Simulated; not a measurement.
**InH₃+ (doublet): PBE, revPBE, r2SCAN, PBE0, B3LYP, wB97M-V, B2PLYP, RPA-PBE over vertical gaps between states and displaced geometries, def2-SVP**

Aim: run InH₃+ (doublet) with these functionals over vertical gaps between states and displaced geometries, and hold them against the top wave-function level at the same points.

Method: def2-SVP, all electrons in the functionals, frozen cores in the correlation of double hybrids and RPA; program: unnamed code, Gaussian basis.

Plan: PBE, revPBE, r2SCAN, PBE0, B3LYP, wB97M-V, B2PLYP, RPA-PBE, at charge 1, doublet; charge 1, quartet; displaced geometry v1; displaced geometry v2 (not every functional at every point).

18 further runs of the same task are left out: 6 for a known fault of the program, 4 that didn't finish, 8 set aside as unsound or not needed.

## (1) The geometry

The geometry is a PBE0/def2-TZVP stationary point (not a proven minimum). No spin-orbit coupling is included. Elements past krypton take def2 core potentials.

4 atoms, charge 1, spin multiplicity 2.

Atoms are counted from 1 here; the program's logs count them from 0.

Bond lengths: In1–H3 1.669 Å, In1–H4 1.668 Å. Angles: H3–In1–H4 174.7°.

No dispersion term is added; wB97M-V holds VV10 nonlocal correlation. B3LYP takes the VWN-RPA correlation.

The geometry shown and the zero of energy belong to the point charge 1, doublet. The yardstick, FCI, and other wave-function levels (R restricted, U unrestricted, valence and pair active spaces) come from earlier runs.

## (2) PBE, charge 1, doublet

in.yaml reads:

```yaml
crystal:
  periodic: [false, false, false]
  atoms:
    - {symbol: In, position_ang: [0.000000, -0.018790, 0.000553]}
    - {symbol: H, position_ang: [0.000000, 2.333049, -0.068435]}
    - {symbol: H, position_ang: [0.000000, -0.144290, -1.663229]}
    - {symbol: H, position_ang: [0.000000, -0.048336, 1.668675]}
basis:
  gaussian: {orbitals: def2-SVP}
total_charge: 1
magnetization: {spin_polarized: true, initial_magnetization: 1}
hamiltonian: {xc: {name: PBE}}
output: {orbitals: {seedname: orbitals}}
```

The run is started by

```
> dft run in.yaml --threads 1 --pin off --events-out ev --progress --plain --max-ram 2393MiB
```

The log of the run (excerpt; [...] marks lines left out):

```text
Functional definition: PBE
  name "PBE"
  cite "Perdew, Burke & Ernzerhof, Phys. Rev. Lett. 77, 3865 (1996) doi:10.1103/PhysRevLett.77.3865"
  parent pbe
[...]
490 factors; their error is unknown
[...]
mean field -5211.58085491 eV, -191.5220638816 hartree, gradient 7.2e-6 eV, S^2 0.751086; 0 other end points of the search recorded, 0 dependent functions left out
reference -5211.58089697 eV, -191.5220654272 hartree; 12, 11 occupied and 29, 30 virtual orbitals, 490 factors
Total energy: -5211.58089697 eV, -191.5220654272 hartree
```

Wall time 0.54 s (1 thread of Intel Xeon 6975P-C, shared host).

From the report: ⟨S²⟩ of the determinant 0.751 (pure doublet: 0.75).

## (3) PBE, charge 1, quartet

in.yaml, as its differences from that of step 2:

```diff
@@ -10,3 +10,3 @@
 total_charge: 1
-magnetization: {spin_polarized: true, initial_magnetization: 1}
+magnetization: {spin_polarized: true, initial_magnetization: 3}
 hamiltonian: {xc: {name: PBE}}
```

Launched as before.

The log of the run (excerpt; [...] marks lines left out):

```text
Functional definition: PBE
  name "PBE"
  cite "Perdew, Burke & Ernzerhof, Phys. Rev. Lett. 77, 3865 (1996) doi:10.1103/PhysRevLett.77.3865"
  parent pbe
[...]
490 factors; their error is unknown
[...]
mean field -5205.91192405 eV, -191.3137345150 hartree, gradient 1.8e-6 eV, S^2 3.761241; 4 other end points of the search recorded, 0 dependent functions left out
reference -5205.91197227 eV, -191.3137362871 hartree; 13, 10 occupied and 28, 31 virtual orbitals, 490 factors
Total energy: -5205.91197227 eV, -191.3137362871 hartree
```

Run time: 2.2 s. Hardware: 1 thread of Intel Xeon 6975P-C, shared host.

From the report: ⟨S²⟩ of the determinant 3.761 (pure quartet: 3.75).

From charge 1, doublet: +130.7 kcal/mol.

## (4) PBE, displaced geometry v1

in.yaml reads:

```yaml
crystal:
  periodic: [false, false, false]
  atoms:
    - {symbol: In, position_ang: [0.000080, -0.018853, 0.001313]}
    - {symbol: H, position_ang: [-0.000753, 2.316843, -0.078828]}
    - {symbol: H, position_ang: [0.047211, -0.101186, -1.716235]}
    - {symbol: H, position_ang: [-0.055566, -0.068046, 1.645471]}
basis:
  gaussian: {orbitals: def2-SVP}
total_charge: 1
magnetization: {spin_polarized: true, initial_magnetization: 1}
hamiltonian: {xc: {name: PBE}}
output: {orbitals: {seedname: orbitals}}
```

The command is unchanged.

The log of the run (excerpt; [...] marks lines left out):

```text
Functional definition: PBE
  name "PBE"
  cite "Perdew, Burke & Ernzerhof, Phys. Rev. Lett. 77, 3865 (1996) doi:10.1103/PhysRevLett.77.3865"
  parent pbe
[...]
490 factors; their error is unknown
[...]
mean field -5211.56753066 eV, -191.5215742246 hartree, gradient 2.0e-5 eV, S^2 0.751189; 0 other end points of the search recorded, 0 dependent functions left out
reference -5211.56757274 eV, -191.5215757709 hartree; 12, 11 occupied and 29, 30 virtual orbitals, 490 factors
Total energy: -5211.56757274 eV, -191.5215757709 hartree
```

It took 0.51 s on 1 thread of Intel Xeon 6975P-C, shared host.

From the report: ⟨S²⟩ of the determinant 0.751 (pure doublet: 0.75).

From charge 1, doublet: +0.3 kcal/mol.

## (5) PBE, displaced geometry v2

in.yaml reads:

```yaml
crystal:
  periodic: [false, false, false]
  atoms:
    - {symbol: In, position_ang: [0.002209, -0.017977, 0.000240]}
    - {symbol: H, position_ang: [-0.162665, 2.342235, -0.057155]}
    - {symbol: H, position_ang: [-0.086045, -0.167527, -1.660129]}
    - {symbol: H, position_ang: [-0.002936, -0.126843, 1.689989]}
basis:
  gaussian: {orbitals: def2-SVP}
total_charge: 1
magnetization: {spin_polarized: true, initial_magnetization: 1}
hamiltonian: {xc: {name: PBE}}
output: {orbitals: {seedname: orbitals}}
```

The command is unchanged.

The log of the run (excerpt; [...] marks lines left out):

```text
Functional definition: PBE
  name "PBE"
  cite "Perdew, Burke & Ernzerhof, Phys. Rev. Lett. 77, 3865 (1996) doi:10.1103/PhysRevLett.77.3865"
  parent pbe
[...]
490 factors; their error is unknown
[...]
mean field -5211.57674140 eV, -191.5219127130 hartree, gradient 6.2e-5 eV, S^2 0.751066; 0 other end points of the search recorded, 0 dependent functions left out
reference -5211.57678341 eV, -191.5219142567 hartree; 12, 11 occupied and 29, 30 virtual orbitals, 490 factors
Total energy: -5211.57678341 eV, -191.5219142567 hartree
```

It took 0.51 s on 1 thread of Intel Xeon 6975P-C, shared host.

From the report: ⟨S²⟩ of the determinant 0.751 (pure doublet: 0.75).

From charge 1, doublet: +0.1 kcal/mol.

## (6) revPBE, charge 1, doublet

in.yaml reads:

```yaml
crystal:
  periodic: [false, false, false]
  atoms:
    - {symbol: In, position_ang: [0.000000, -0.018790, 0.000553]}
    - {symbol: H, position_ang: [0.000000, 2.333049, -0.068435]}
    - {symbol: H, position_ang: [0.000000, -0.144290, -1.663229]}
    - {symbol: H, position_ang: [0.000000, -0.048336, 1.668675]}
basis:
  gaussian: {orbitals: def2-SVP}
total_charge: 1
magnetization: {spin_polarized: true, initial_magnetization: 1}
hamiltonian: {xc: {name: revPBE}}
```

Launched as before.

The log of the run (excerpt; [...] marks lines left out):

```text
Functional definition: revPBE
  name "revPBE"
  cite "Zhang & Yang, Phys. Rev. Lett. 80, 890 (1998) doi:10.1103/PhysRevLett.80.890"
  cite "Perdew, Burke & Ernzerhof, Phys. Rev. Lett. 77, 3865 (1996) doi:10.1103/PhysRevLett.77.3865"
[...]
490 factors; their error is unknown
[...]
mean field -5213.28327090 eV, -191.5846265152 hartree, gradient 6.0e-5 eV, S^2 0.751143; 0 other end points of the search recorded, 0 dependent functions left out
reference -5213.28332308 eV, -191.5846284329 hartree; 12, 11 occupied and 29, 30 virtual orbitals, 490 factors
Total energy: -5213.28332308 eV, -191.5846284329 hartree
```

It took 0.51 s on 1 thread of Intel Xeon 6975P-C, shared host.

From the report: ⟨S²⟩ of the determinant 0.751 (pure doublet: 0.75).

## (7) revPBE, displaced geometry v1

in.yaml reads:

```yaml
crystal:
  periodic: [false, false, false]
  atoms:
    - {symbol: In, position_ang: [0.000080, -0.018853, 0.001313]}
    - {symbol: H, position_ang: [-0.000753, 2.316843, -0.078828]}
    - {symbol: H, position_ang: [0.047211, -0.101186, -1.716235]}
    - {symbol: H, position_ang: [-0.055566, -0.068046, 1.645471]}
basis:
  gaussian: {orbitals: def2-SVP}
total_charge: 1
magnetization: {spin_polarized: true, initial_magnetization: 1}
hamiltonian: {xc: {name: revPBE}}
```

Same command.

The log of the run (excerpt; [...] marks lines left out):

```text
Functional definition: revPBE
  name "revPBE"
  cite "Zhang & Yang, Phys. Rev. Lett. 80, 890 (1998) doi:10.1103/PhysRevLett.80.890"
  cite "Perdew, Burke & Ernzerhof, Phys. Rev. Lett. 77, 3865 (1996) doi:10.1103/PhysRevLett.77.3865"
[...]
490 factors; their error is unknown
[...]
mean field -5213.27039712 eV, -191.5841534127 hartree, gradient 1.8e-5 eV, S^2 0.751249; 0 other end points of the search recorded, 0 dependent functions left out
reference -5213.27044933 eV, -191.5841553312 hartree; 12, 11 occupied and 29, 30 virtual orbitals, 490 factors
Total energy: -5213.27044933 eV, -191.5841553312 hartree
```

It took 0.6 s on 1 thread of Intel Xeon 6975P-C, shared host.

From the report: ⟨S²⟩ of the determinant 0.751 (pure doublet: 0.75).

From charge 1, doublet: +0.3 kcal/mol.

## (8) r2SCAN, charge 1, doublet

in.yaml reads:

```yaml
crystal:
  periodic: [false, false, false]
  atoms:
    - {symbol: In, position_ang: [0.000000, -0.018790, 0.000553]}
    - {symbol: H, position_ang: [0.000000, 2.333049, -0.068435]}
    - {symbol: H, position_ang: [0.000000, -0.144290, -1.663229]}
    - {symbol: H, position_ang: [0.000000, -0.048336, 1.668675]}
basis:
  gaussian: {orbitals: def2-SVP}
total_charge: 1
magnetization: {spin_polarized: true, initial_magnetization: 1}
hamiltonian: {xc: {name: r2SCAN}}
output: {forces: true}
```

Launched as before.

The log of the run:

```text
Functional definition: r2SCAN
  name "r2SCAN"
  cite "Furness, Kaplan, Ning, Perdew & Sun, J. Phys. Chem. Lett. 11, 8208 (2020) doi:10.1021/acs.jpclett.0c02405"
  cite "Furness, Kaplan, Ning, Perdew & Sun, J. Phys. Chem. Lett. 11, 9248 (2020) doi:10.1021/acs.jpclett.0c03077"
  parent r2scan
  parameter k0 = 0.174
  parameter k1 = 0.065
  parameter a1 = 4.9479
  exchange = r2scan_x(k0 = k0, k1 = k1, a1 = a1)
  correlation = r2scan_c
490 factors; their error is unknown
mean field evaluation 1: about -5212.8541 eV, gradient 8.4e0 eV
mean field evaluation 2: about -5213.3953 eV, gradient 4.5e0 eV
mean field evaluation 4: about -5213.5821 eV, gradient 1.5e-1 eV
mean field evaluation 8: about -5213.5772 eV, gradient 9.3e-3 eV
mean field evaluation 16: about -5213.5772 eV, gradient 9.9e-6 eV
mean field -5213.57721829 eV, -191.5954288827 hartree, gradient 9.9e-6 eV, S^2 0.751840; 0 other end points of the search recorded, 0 dependent functions left out
the calculation of the forces begins
reference -5213.57723315 eV, -191.5954294288 hartree; 12, 11 occupied and 29, 30 virtual orbitals, 490 factors
Total energy: -5213.57723315 eV, -191.5954294288 hartree
Atom 0 at     0.000000    -0.018790     0.000553 Å, force     0.000000     0.148994    -0.006043 eV/Å
Atom 1 at     0.000000     2.333049    -0.068435 Å, force    -0.000000    -0.145082     0.004332 eV/Å
Atom 2 at     0.000000    -0.144290    -1.663229 Å, force    -0.000000    -0.004789    -0.096939 eV/Å
Atom 3 at     0.000000    -0.048336     1.668675 Å, force    -0.000000     0.000877     0.098650 eV/Å
Dipole moment:    -0.000000     0.182175    -0.005349 e Å
```

Wall time 1.2 s (1 thread of Intel Xeon 6975P-C, shared host).

From the report: ⟨S²⟩ of the determinant 0.752 (pure doublet: 0.75).

## (9) r2SCAN, charge 1, quartet

in.yaml, as its differences from that of step 8:

```diff
@@ -10,3 +10,3 @@
 total_charge: 1
-magnetization: {spin_polarized: true, initial_magnetization: 1}
+magnetization: {spin_polarized: true, initial_magnetization: 3}
 hamiltonian: {xc: {name: r2SCAN}}
```

Same command.

The log of the run:

```text
Functional definition: r2SCAN
  name "r2SCAN"
  cite "Furness, Kaplan, Ning, Perdew & Sun, J. Phys. Chem. Lett. 11, 8208 (2020) doi:10.1021/acs.jpclett.0c02405"
  cite "Furness, Kaplan, Ning, Perdew & Sun, J. Phys. Chem. Lett. 11, 9248 (2020) doi:10.1021/acs.jpclett.0c03077"
  parent r2scan
  parameter k0 = 0.174
  parameter k1 = 0.065
  parameter a1 = 4.9479
  exchange = r2scan_x(k0 = k0, k1 = k1, a1 = a1)
  correlation = r2scan_c
490 factors; their error is unknown
mean field evaluation 1: about -5207.5441 eV, gradient 4.6e0 eV
mean field evaluation 2: about -5207.5857 eV, gradient 5.0e0 eV
mean field evaluation 4: about -5207.8624 eV, gradient 1.3e0 eV
mean field evaluation 8: about -5207.8942 eV, gradient 4.9e-2 eV
mean field evaluation 16: about -5207.8901 eV, gradient 3.6e-4 eV
mean field evaluation 32: about -5207.8985 eV, gradient 2.6e-5 eV
mean field evaluation 64: about -5207.8901 eV, gradient 2.3e-4 eV
mean field -5207.89854559 eV, -191.3867415100 hartree, gradient 6.2e-6 eV, S^2 3.779450; 6 other end points of the search recorded, 0 dependent functions left out
the calculation of the forces begins
reference -5207.89856331 eV, -191.3867421613 hartree; 13, 10 occupied and 28, 31 virtual orbitals, 490 factors
WARN: the results are in doubt because the forces break the atoms' symmetry
Total energy: -5207.89856331 eV, -191.3867421613 hartree
Atom 0 at     0.000000    -0.018790     0.000553 Å, force    -2.055503    -0.629337     0.016727 eV/Å
Atom 1 at     0.000000     2.333049    -0.068435 Å, force     0.065590    -0.353527     0.010565 eV/Å
Atom 2 at     0.000000    -0.144290    -1.663229 Å, force     0.994894     0.359745    -4.581743 eV/Å
Atom 3 at     0.000000    -0.048336     1.668675 Å, force     0.995018     0.623119     4.554451 eV/Å
Dipole moment:     0.247245     0.344144    -0.010013 e Å
In doubt: the forces break the atoms' symmetry
```

Run time: 5 s. Hardware: 1 thread of Intel Xeon 6975P-C, shared host.

From the report: ⟨S²⟩ of the determinant 3.779 (pure quartet: 3.75). Mind the lines of doubt at the end of the log.

From charge 1, doublet: +131.0 kcal/mol.

## (10) r2SCAN, displaced geometry v1

in.yaml reads:

```yaml
crystal:
  periodic: [false, false, false]
  atoms:
    - {symbol: In, position_ang: [0.000080, -0.018853, 0.001313]}
    - {symbol: H, position_ang: [-0.000753, 2.316843, -0.078828]}
    - {symbol: H, position_ang: [0.047211, -0.101186, -1.716235]}
    - {symbol: H, position_ang: [-0.055566, -0.068046, 1.645471]}
basis:
  gaussian: {orbitals: def2-SVP}
total_charge: 1
magnetization: {spin_polarized: true, initial_magnetization: 1}
hamiltonian: {xc: {name: r2SCAN}}
```

The command is unchanged.

The log of the run (excerpt; [...] marks lines left out):

```text
Functional definition: r2SCAN
  name "r2SCAN"
  cite "Furness, Kaplan, Ning, Perdew & Sun, J. Phys. Chem. Lett. 11, 8208 (2020) doi:10.1021/acs.jpclett.0c02405"
  cite "Furness, Kaplan, Ning, Perdew & Sun, J. Phys. Chem. Lett. 11, 9248 (2020) doi:10.1021/acs.jpclett.0c03077"
  parent r2scan
[...]
490 factors; their error is unknown
[...]
mean field -5213.56007550 eV, -191.5947988967 hartree, gradient 5.6e-5 eV, S^2 0.752025; 0 other end points of the search recorded, 0 dependent functions left out
reference -5213.56009033 eV, -191.5947994417 hartree; 12, 11 occupied and 29, 30 virtual orbitals, 490 factors
Total energy: -5213.56009033 eV, -191.5947994417 hartree
```

Wall time 0.99 s (1 thread of Intel Xeon 6975P-C, shared host).

From the report: ⟨S²⟩ of the determinant 0.752 (pure doublet: 0.75).

From charge 1, doublet: +0.4 kcal/mol.

## (11) r2SCAN, displaced geometry v2

in.yaml reads:

```yaml
crystal:
  periodic: [false, false, false]
  atoms:
    - {symbol: In, position_ang: [0.002209, -0.017977, 0.000240]}
    - {symbol: H, position_ang: [-0.162665, 2.342235, -0.057155]}
    - {symbol: H, position_ang: [-0.086045, -0.167527, -1.660129]}
    - {symbol: H, position_ang: [-0.002936, -0.126843, 1.689989]}
basis:
  gaussian: {orbitals: def2-SVP}
total_charge: 1
magnetization: {spin_polarized: true, initial_magnetization: 1}
hamiltonian: {xc: {name: r2SCAN}}
```

The command is unchanged.

The log of the run (excerpt; [...] marks lines left out):

```text
Functional definition: r2SCAN
  name "r2SCAN"
  cite "Furness, Kaplan, Ning, Perdew & Sun, J. Phys. Chem. Lett. 11, 8208 (2020) doi:10.1021/acs.jpclett.0c02405"
  cite "Furness, Kaplan, Ning, Perdew & Sun, J. Phys. Chem. Lett. 11, 9248 (2020) doi:10.1021/acs.jpclett.0c03077"
  parent r2scan
[...]
490 factors; their error is unknown
[...]
mean field -5213.56525310 eV, -191.5949891699 hartree, gradient 2.8e-5 eV, S^2 0.751796; 0 other end points of the search recorded, 0 dependent functions left out
reference -5213.56526796 eV, -191.5949897162 hartree; 12, 11 occupied and 29, 30 virtual orbitals, 490 factors
Total energy: -5213.56526796 eV, -191.5949897162 hartree
```

Wall time 0.99 s (1 thread of Intel Xeon 6975P-C, shared host).

From the report: ⟨S²⟩ of the determinant 0.752 (pure doublet: 0.75).

From charge 1, doublet: +0.3 kcal/mol.

## (12) PBE0, charge 1, doublet

in.yaml reads:

```yaml
crystal:
  periodic: [false, false, false]
  atoms:
    - {symbol: In, position_ang: [0.000000, -0.018790, 0.000553]}
    - {symbol: H, position_ang: [0.000000, 2.333049, -0.068435]}
    - {symbol: H, position_ang: [0.000000, -0.144290, -1.663229]}
    - {symbol: H, position_ang: [0.000000, -0.048336, 1.668675]}
basis:
  gaussian: {orbitals: def2-SVP}
total_charge: 1
magnetization: {spin_polarized: true, initial_magnetization: 1}
hamiltonian: {xc: {name: PBE0}}
output: {forces: true, orbitals: {seedname: orbitals}}
```

Launched as before.

The log of the run:

```text
Functional definition: PBE0
  name "PBE0"
  cite "Adamo & Barone, J. Chem. Phys. 110, 6158 (1999) doi:10.1063/1.478522"
  cite "Perdew, Burke & Ernzerhof, Phys. Rev. Lett. 77, 3865 (1996) doi:10.1103/PhysRevLett.77.3865"
  parent pbe
  parameter a = 0.25
  parameter kappa = 0.804
  parameter beta = 0.06672455060314922
  exchange = (1 - a)*pbe_x(kappa = kappa, mu = beta*pi^2/3) + a*exact_x
  correlation = pbe_c(beta = beta)
492 factors; integrals over basis functions are off by at most 6.8e-4 eV
mean field evaluation 1: about -5211.0312 eV, gradient 7.3e0 eV
mean field evaluation 2: about -5211.5607 eV, gradient 2.6e0 eV
mean field evaluation 4: about -5211.6233 eV, gradient 7.3e-1 eV
mean field evaluation 8: about -5211.6438 eV, gradient 3.4e-2 eV
mean field evaluation 16: about -5211.6438 eV, gradient 7.1e-5 eV
mean field -5211.64383506 eV, -191.5243783596 hartree, gradient 7.1e-5 eV, S^2 0.751400; 0 other end points of the search recorded, 0 dependent functions left out
the calculation of the forces begins
reference -5211.64386568 eV, -191.5243794847 hartree; 12, 11 occupied and 29, 30 virtual orbitals, 492 factors
Total energy: -5211.64386568 eV, -191.5243794847 hartree
Atom 0 at     0.000000    -0.018790     0.000553 Å, force    -0.000000     0.019361    -0.002387 eV/Å
Atom 1 at     0.000000     2.333049    -0.068435 Å, force     0.000000    -0.010448     0.000434 eV/Å
Atom 2 at     0.000000    -0.144290    -1.663229 Å, force     0.000000    -0.008196    -0.127136 eV/Å
Atom 3 at     0.000000    -0.048336     1.668675 Å, force     0.000000    -0.000717     0.129089 eV/Å
Dipole moment:    -0.000000     0.188455    -0.005516 e Å
```

It took 0.84 s on 1 thread of Intel Xeon 6975P-C, shared host.

From the report: ⟨S²⟩ of the determinant 0.751 (pure doublet: 0.75).

## (13) PBE0, charge 1, quartet

in.yaml, as its differences from that of step 12:

```diff
@@ -10,3 +10,3 @@
 total_charge: 1
-magnetization: {spin_polarized: true, initial_magnetization: 1}
+magnetization: {spin_polarized: true, initial_magnetization: 3}
 hamiltonian: {xc: {name: PBE0}}
```

Same command.

The log of the run:

```text
Functional definition: PBE0
  name "PBE0"
  cite "Adamo & Barone, J. Chem. Phys. 110, 6158 (1999) doi:10.1063/1.478522"
  cite "Perdew, Burke & Ernzerhof, Phys. Rev. Lett. 77, 3865 (1996) doi:10.1103/PhysRevLett.77.3865"
  parent pbe
  parameter a = 0.25
  parameter kappa = 0.804
  parameter beta = 0.06672455060314922
  exchange = (1 - a)*pbe_x(kappa = kappa, mu = beta*pi^2/3) + a*exact_x
  correlation = pbe_c(beta = beta)
492 factors; integrals over basis functions are off by at most 6.8e-4 eV
mean field evaluation 1: about -5205.4961 eV, gradient 4.3e0 eV
mean field evaluation 2: about -5205.7761 eV, gradient 1.3e0 eV
mean field evaluation 4: about -5205.8243 eV, gradient 5.3e-1 eV
mean field evaluation 8: about -5205.8306 eV, gradient 2.9e-2 eV
mean field evaluation 16: about -5205.8307 eV, gradient 6.4e-5 eV
mean field evaluation 32: about -5205.8347 eV, gradient 4.1e-6 eV
mean field evaluation 64: about -5205.8307 eV, gradient 2.2e-5 eV
mean field -5205.84760400 eV, -191.3113707968 hartree, gradient 6.0e-6 eV, S^2 3.769496; 6 other end points of the search recorded, 0 dependent functions left out
the calculation of the forces begins
reference -5205.84763992 eV, -191.3113721168 hartree; 13, 10 occupied and 28, 31 virtual orbitals, 492 factors
Total energy: -5205.84763992 eV, -191.3113721168 hartree
Atom 0 at     0.000000    -0.018790     0.000553 Å, force    -0.000000     0.775028    -0.023524 eV/Å
Atom 1 at     0.000000     2.333049    -0.068435 Å, force     0.000000    -0.293234     0.008904 eV/Å
Atom 2 at     0.000000    -0.144290    -1.663229 Å, force     0.000000    -0.286290    -1.562443 eV/Å
Atom 3 at     0.000000    -0.048336     1.668675 Å, force     0.000000    -0.195504     1.577063 eV/Å
Dipole moment:    -0.000000     0.168266    -0.005075 e Å
```

Run time: 2.9 s. Hardware: 1 thread of Intel Xeon 6975P-C, shared host.

From the report: ⟨S²⟩ of the determinant 3.769 (pure quartet: 3.75).

From charge 1, doublet: +133.7 kcal/mol.

[end of part 1 of 3]
